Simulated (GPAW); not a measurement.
# SiTe2 (P-3m1) in GPAW: relaxation of cell and atoms with PBEsol

Aim: the relaxation of cell and atoms of SiTe2 with PBEsol.

Program: GPAW 26.7.0. These are calculated values, not measurements. Logs are shortened: lines on timing, memory, paths and dates and some standing lists are left out, and cuts for length are marked. The log counts tension as positive stress, the text compression.

**1. The crystal as given**

The structure is trigonal, space group P-3m1 (No. 164). The conventional cell has a = 3.800 Å, b = 3.800 Å, c = 7.079 Å, α = 90.00°, β = 90.00°, γ = 120.00°. Te (site symmetry 3m) has 3 Si at 2.72 Å as nearest neighbours. Si (site symmetry -3m) is surrounded by 6 Te at 2.72 Å.

The cell comes from a database or a generator and needn't be the stable form of this composition.

**2. Relaxation of cell and atoms, PBEsol, target pressure 30 GPa, at which the enthalpy is minimised**

Input file run.py:

```python
from ase import Atoms
from ase.filters import FrechetCellFilter
from ase.io import write
from ase.optimize import BFGS
from ase.units import GPa
from gpaw import GPAW, PW, setup_paths

setup_paths.insert(0, '.')

atoms = Atoms(['Te', 'Te', 'Si'],
              cell=[[3.8004703723, 0.0, 0.0],
                    [-1.9002351861, 3.2913038887, 0.0],
                    [0.0, 0.0, 7.0790864]],
              scaled_positions=[[0.6666666667, 0.3333333333, 0.2265916],
                                [0.3333333333, 0.6666666667, 0.7734084],
                                [0.0, 0.0, 0.0]],
              pbc=True)

calc = GPAW(mode=PW(600),
            xc='PBEsol',
            kpts={'size': (7, 7, 4), 'gamma': True},
            occupations={'name': 'fermi-dirac', 'width': 0.05},
            nbands=17,
            convergence={'density': 1e-05, 'forces': 0.0001},
            maxiter=150,
            txt='gpaw.txt')
atoms.calc = calc
opt = BFGS(FrechetCellFilter(atoms, scalar_pressure=30 * GPa), trajectory='relax.traj', logfile='-')
done = opt.run(fmax=0.02, steps=60)
calc.write('gs.gpw')
write('result.traj', atoms)
print('Converged:', done)
print('Cell:', atoms.cell.cellpar().round(4))
print('Volume:', round(atoms.get_volume(), 4))
print(atoms.get_scaled_positions().round(5))
```

Potentials or basis: PAW data sets generated in the run's folder for this functional, pw.

Command:

```console
$ gpaw-setup -f PBEsol Si Te
$ OMP_NUM_THREADS=1 python run.py
```

gpaw.txt:

```text
__  _  _
 | _ |_)|_||  |
 |__||  | ||/\| - 26.7.0

Input parameters:
  mode=PW(ecut=600.0),
  convergence={'density': 1e-05, 'forces': 0.0001},
  kpts=MonkhorstPack(size=(7, 7, 4), gamma=True),
  maxiter=150,
  nbands=17,
  occupations=Occupations(name='fermi-dirac', width=0.05),
  xc=XC(name='PBEsol')

Diagonalizing LCAO Hamiltonian
Converting LCAO to pw mode

        Te

            Te

       Si

Atoms  # Å, Bohr magnetons
|   | symbol |         x |        y |        z |    initial magnetic moments |
|---|--------|-----------|----------|----------|-----------------------------|
| 0 |     Te |  1.900235 | 1.097101 | 1.604062 | ( 0.0000,  0.0000,  0.0000) |
| 1 |     Te | -0.000000 | 2.194203 | 5.475025 | ( 0.0000,  0.0000,  0.0000) |
| 2 |     Si |  0.000000 | 0.000000 | 0.000000 | ( 0.0000,  0.0000,  0.0000) |

Unit cell  # Å
| periodic |         x |        y |        z |  lengths |     angles |
|----------|-----------|----------|----------|----------|------------|
|      yes |  3.800470 | 0.000000 | 0.000000 | 3.800470 |  90.000000 |
|      yes | -1.900235 | 3.291304 | 0.000000 | 3.800470 |  90.000000 |
|      yes |  0.000000 | 0.000000 | 7.079086 | 7.079086 | 120.000000 |

Number of symmetries: 12
Symmetry operations  # r_c * U_cc + t_c -> r_c
|    | kind |            matrix            |
|----|------|------------------------------|
|  0 |  σ   |  1, 1, 0,  0,-1, 0,  0, 0, 1 |
|  1 |  S6  |  1, 1, 0, -1, 0, 0,  0, 0,-1 |
|  2 |  E   |  1, 0, 0,  0, 1, 0,  0, 0, 1 |
|  3 |  C2  |  1, 0, 0, -1,-1, 0,  0, 0,-1 |
|  4 |  C2  |  0, 1, 0,  1, 0, 0,  0, 0,-1 |
|  5 |  C3  |  0, 1, 0, -1,-1, 0,  0, 0, 1 |
|  6 |  S6  |  0,-1, 0,  1, 1, 0,  0, 0,-1 |
|  7 |  σ   |  0,-1, 0, -1, 0, 0,  0, 0, 1 |
|  8 |  σ   | -1, 0, 0,  1, 1, 0,  0, 0, 1 |
|  9 |  i   | -1, 0, 0,  0,-1, 0,  0, 0,-1 |
| 10 |  C3  | -1,-1, 0,  1, 0, 0,  0, 0, 1 |
| 11 |  C2  | -1,-1, 0,  0, 1, 0,  0, 0,-1 |
[... 174 lines left out ...]
|          5 |         4.478 |     2.000 |
[... 9 lines left out ...]
|         15 |        13.158 |     0.000 |
|         16 |        13.369 |     0.000 |

No gap
No difference between direct/indirect transitions

Stress tensor  # eV/Ang^3
|         x |         y |        z |
|-----------|-----------|----------|
|  0.015250 | -0.000000 | 0.000000 |
| -0.000000 |  0.015250 | 0.000000 |
|  0.000000 | -0.000000 | 0.002754 |

Forces  # eV/Ang
|        x |        y |        z |
|----------|----------|----------|
| -0.00000 | -0.00000 |  0.00952 |  # Te   0
|  0.00000 |  0.00000 | -0.00952 |  # Te   1
| -0.00000 |  0.00000 |  0.00000 |  # Si   2
[... 9 lines left out ...]
Atoms  # Å, Bohr magnetons
|   | symbol |         x |         y |        z |    initial magnetic moments |
|---|--------|-----------|-----------|----------|-----------------------------|
| 0 |     Te |  1.846914 |  1.066316 | 1.561924 | ( 0.0000,  0.0000,  0.0000) |
| 1 |     Te | -0.000000 |  2.132633 | 5.330616 | ( 0.0000,  0.0000,  0.0000) |
| 2 |     Si | -0.000000 | -0.000000 | 0.000000 | ( 0.0000,  0.0000,  0.0000) |

Unit cell  # Å
| periodic |         x |        y |        z |  lengths |     angles |
|----------|-----------|----------|----------|----------|------------|
|      yes |  3.693829 | 0.000000 | 0.000000 | 3.693829 |  90.000000 |
|      yes | -1.846914 | 3.198949 | 0.000000 | 3.693829 |  90.000000 |
|      yes |  0.000000 | 0.000000 | 6.892540 | 6.892540 | 120.000000 |

Number of symmetries: 12
Symmetry operations  # r_c * U_cc + t_c -> r_c
|    | kind |            matrix            |
|----|------|------------------------------|
|  0 |  σ   |  1, 1, 0,  0,-1, 0,  0, 0, 1 |
|  1 |  S6  |  1, 1, 0, -1, 0, 0,  0, 0,-1 |
|  2 |  E   |  1, 0, 0,  0, 1, 0,  0, 0, 1 |
|  3 |  C2  |  1, 0, 0, -1,-1, 0,  0, 0,-1 |
|  4 |  C2  |  0, 1, 0,  1, 0, 0,  0, 0,-1 |
|  5 |  C3  |  0, 1, 0, -1,-1, 0,  0, 0, 1 |
|  6 |  S6  |  0,-1, 0,  1, 1, 0,  0, 0,-1 |
|  7 |  σ   |  0,-1, 0, -1, 0, 0,  0, 0, 1 |
|  8 |  σ   | -1, 0, 0,  1, 1, 0,  0, 0, 1 |
|  9 |  i   | -1, 0, 0,  0,-1, 0,  0, 0,-1 |
| 10 |  C3  | -1,-1, 0,  1, 0, 0,  0, 0, 1 |
| 11 |  C2  | -1,-1, 0,  0, 1, 0,  0, 0,-1 |
[... 190 lines left out ...]
Stress tensor  # eV/Ang^3
|         x |         y |         z |
|-----------|-----------|-----------|
| -0.017934 |  0.000000 | -0.000000 |
|  0.000000 | -0.017934 |  0.000000 |
| -0.000000 |  0.000000 | -0.027467 |

Forces  # eV/Ang
|        x |       y |        z |
|----------|---------|----------|
| -0.00000 | 0.00000 |  0.74480 |  # Te   0
|  0.00000 | 0.00000 | -0.74480 |  # Te   1
| -0.00000 | 0.00000 |  0.00000 |  # Si   2

Interpolating wave functions to new cell

         Te

            Te

       Si

Atoms  # Å, Bohr magnetons
|   | symbol |         x |        y |        z |    initial magnetic moments |
|---|--------|-----------|----------|----------|-----------------------------|
| 0 |     Te |  1.727801 | 0.997546 | 1.494029 | ( 0.0000,  0.0000,  0.0000) |
| 1 |     Te | -0.000000 | 1.995093 | 4.978365 | ( 0.0000,  0.0000,  0.0000) |
| 2 |     Si | -0.000000 | 0.000000 | 0.000000 | ( 0.0000,  0.0000,  0.0000) |

Unit cell  # Å
| periodic |         x |         y |         z |  lengths |     angles |
|----------|-----------|-----------|-----------|----------|------------|
|      yes |  3.455602 | -0.000000 |  0.000000 | 3.455602 |  90.000000 |
|      yes | -1.727801 |  2.992639 | -0.000000 | 3.455602 |  90.000000 |
|      yes |  0.000000 |  0.000000 |  6.472394 | 6.472394 | 120.000000 |
[... 225 lines left out ...]
            Te

       Si

Atoms  # Å, Bohr magnetons
|   | symbol |         x |        y |        z |    initial magnetic moments |
|---|--------|-----------|----------|----------|-----------------------------|
| 0 |     Te |  1.681789 | 0.970981 | 1.502551 | ( 0.0000,  0.0000,  0.0000) |
| 1 |     Te | -0.000000 | 1.941963 | 4.791094 | ( 0.0000,  0.0000,  0.0000) |
| 2 |     Si |  0.000000 | 0.000000 | 0.000000 | ( 0.0000,  0.0000,  0.0000) |

Unit cell  # Å
| periodic |         x |         y |         z |  lengths |     angles |
|----------|-----------|-----------|-----------|----------|------------|
|      yes |  3.363578 | -0.000000 |  0.000000 | 3.363578 |  90.000000 |
|      yes | -1.681789 |  2.912944 | -0.000000 | 3.363578 |  90.000000 |
|      yes |  0.000000 |  0.000000 |  6.293645 | 6.293645 | 120.000000 |
[... 1351 lines left out ...]
SCF iterations
|iter     | |      energy | eigst |  dens |force |
|---------|-|-------------|-------|-------|------|
|iter:   1| |  -11.492273 | -2.05 |       |      |
|iter:   2| |  -11.465276 | -4.29 | -1.56 |      |
|iter:   3| |  -11.423773 | -3.33 | -1.66 |      |
|iter:   4| |  -11.423055 | -4.87 | -2.30 |      |
|iter:   5| |  -11.422897c| -5.19 | -2.63 |      |
|iter:   6| |  -11.422877c| -6.44 | -3.34 |      |
|iter:   7| |  -11.422875c| -7.64c| -3.97 |      |
|iter:   8| |  -11.422874c| -7.77c| -4.42 |      |
|iter:   9| |  -11.422874c| -8.39c| -5.27c|      |
|iter:  10| |  -11.422874c| -9.06c| -5.83c|-3.89 |
|iter:  11| |  -11.422874c| -9.48c| -6.18c|-4.57c|

Converged in 11 steps
Energy contributions relative to reference atoms: (reference = -377295.513867)

Energy contributions:
  Kinetic:          64.708404
  Coulomb:         -52.379934
  Zero:              0.016829
  External:          0.000000
  Xc:              -23.762383
  Entropy:          -0.011582
  Spinorbit:         0.000000
  ----------------------------
  Free energy:     -11.428665
  Extrapolated:    -11.422874
[... 210 lines left out ...]
SCF iterations
|iter     | |      energy | eigst |  dens |force |
|---------|-|-------------|-------|-------|------|
|iter:   1| |  -11.641775 | -1.54 |       |      |
|iter:   2| |  -11.579301 | -3.89 | -1.36 |      |
|iter:   3| |  -11.473102 | -2.92 | -1.46 |      |
|iter:   4| |  -11.469886 | -4.22 | -2.02 |      |
|iter:   5| |  -11.469215c| -4.72 | -2.42 |      |
|iter:   6| |  -11.469192c| -5.99 | -3.02 |      |
|iter:   7| |  -11.469191c| -7.57c| -3.81 |      |
|iter:   8| |  -11.469190c| -7.72c| -4.25 |      |
|iter:   9| |  -11.469190c| -8.31c| -5.02c|      |
|iter:  10| |  -11.469190c| -8.96c| -5.87c|-3.73 |
|iter:  11| |  -11.469190c| -9.43c| -6.17c|-4.21c|

Converged in 11 steps
Energy contributions relative to reference atoms: (reference = -377295.513867)

Energy contributions:
  Kinetic:          63.749765
  Coulomb:         -51.616031
  Zero:              0.017910
  External:          0.000000
  Xc:              -23.615633
  Entropy:          -0.010403
  Spinorbit:         0.000000
  ----------------------------
  Free energy:     -11.474392
  Extrapolated:    -11.469190
[... 25 lines left out ...]
Stress tensor  # eV/Ang^3
|         x |         y |         z |
|-----------|-----------|-----------|
| -0.185991 |  0.000000 |  0.000000 |
|  0.000000 | -0.185991 | -0.000000 |
|  0.000000 | -0.000000 | -0.162247 |

Forces  # eV/Ang
|       x |       y |        z |
|---------|---------|----------|
| 0.00000 | 0.00000 | -0.15707 |  # Te   0
| 0.00000 | 0.00000 |  0.15707 |  # Te   1
| 0.00000 | 0.00000 |  0.00000 |  # Si   2

Interpolating wave functions to new cell

         Te

            Te

       Si
[... 456 lines left out ...]
Stress tensor  # eV/Ang^3
|         x |         y |         z |
|-----------|-----------|-----------|
| -0.181799 |  0.000000 |  0.000000 |
|  0.000000 | -0.181799 |  0.000000 |
|  0.000000 |  0.000000 | -0.185976 |

Forces  # eV/Ang
|       x |        y |        z |
|---------|----------|----------|
| 0.00000 |  0.00000 | -0.24552 |  # Te   0
| 0.00000 | -0.00000 |  0.24552 |  # Te   1
| 0.00000 | -0.00000 |  0.00000 |  # Si   2

Interpolating wave functions to new cell

         Te

            Te

       Si
[... 218 lines left out ...]
Stress tensor  # eV/Ang^3
|         x |         y |         z |
|-----------|-----------|-----------|
| -0.184381 |  0.000000 |  0.000000 |
|  0.000000 | -0.184381 |  0.000000 |
|  0.000000 |  0.000000 | -0.184606 |

Forces  # eV/Ang
|       x |        y |        z |
|---------|----------|----------|
| 0.00000 | -0.00000 | -0.01648 |  # Te   0
| 0.00000 |  0.00000 |  0.01648 |  # Te   1
| 0.00000 |  0.00000 |  0.00000 |  # Si   2

Interpolating wave functions to new cell

         Te

            Te

       Si
[... 224 lines left out ...]
Forces  # eV/Ang
|        x |        y |        z |
|----------|----------|----------|
| -0.00000 | -0.00000 | -0.00195 |  # Te   0
|  0.00000 |  0.00000 |  0.00195 |  # Te   1
| -0.00000 | -0.00000 |  0.00000 |  # Si   2

# Writing to gs.gpw (mode='')
```

It took 90 s on 1 thread of AMD EPYC 9R45 (Zen 5), shared host; peak memory 0.26 GiB.

What came out:

| Property | Result |
| --- | --- |
| Free energy | -11.4870 eV |
| Relaxed volume | 18.97 Å³/atom |
| Relaxed cell | a = 3.391 Å, b = 3.391 Å, c = 5.713 Å, α = 90.00°, β = 90.00°, γ = 120.00° |
| Space group after relaxing (to 0.05 Å) | P-3m1 (No. 164) |
| Energy change on relaxing (the enthalpy is what falls) | +466.4 meV/atom |
| Ionic steps | 14 |
| Pressure after relaxing | 29.9 GPa |
| Band gap on the k mesh | none (metal or under the smearing width) |

The path:
```
step  energy change (eV)  largest force (eV/Å)  pressure (GPa)  volume (Å³)
   1              0.0000                0.0095           -1.78        88.55
   2              0.0249                0.7448            3.38        81.44
   3              1.0082                2.7910           23.51        66.93
   4              1.6250                3.4033           33.53        61.66
   5              2.1248                2.9492           41.85        56.54
   6              2.2273                1.2023           43.19        53.80
   7              1.7399                0.2794           34.29        55.53
   8              1.5023                0.0313           29.97        56.64
   9              1.4592                0.1195           29.17        56.82
  10              1.4129                0.1571           28.53        56.98
  11              1.4371                0.3334           29.16        56.80
  12              1.3909                0.2455           29.35        56.97
  13              1.3796                0.0165           29.55        57.01
  14              1.3993                0.0019           29.90        56.90
```

Final structure:
```
CELL_PARAMETERS angstrom
3.39127 0.00000 0.00000
-1.69563 2.93693 0.00000
0.00000 0.00000 5.71314
ATOMIC_POSITIONS crystal
Te 0.66667 0.33333 0.28962
Te 0.33333 0.66667 0.71038
Si 0.00000 0.00000 0.00000
```

Caveat: the real-space grid changes only in steps as the cell moves; the volume moved by over 15 % at a fixed basis, so the end points are rough; this functional lacks dispersion, which binds the layers, so the pressure and a relaxed spacing across them are unreliable. Spin-orbit coupling is left out, which matters for the levels of Te.
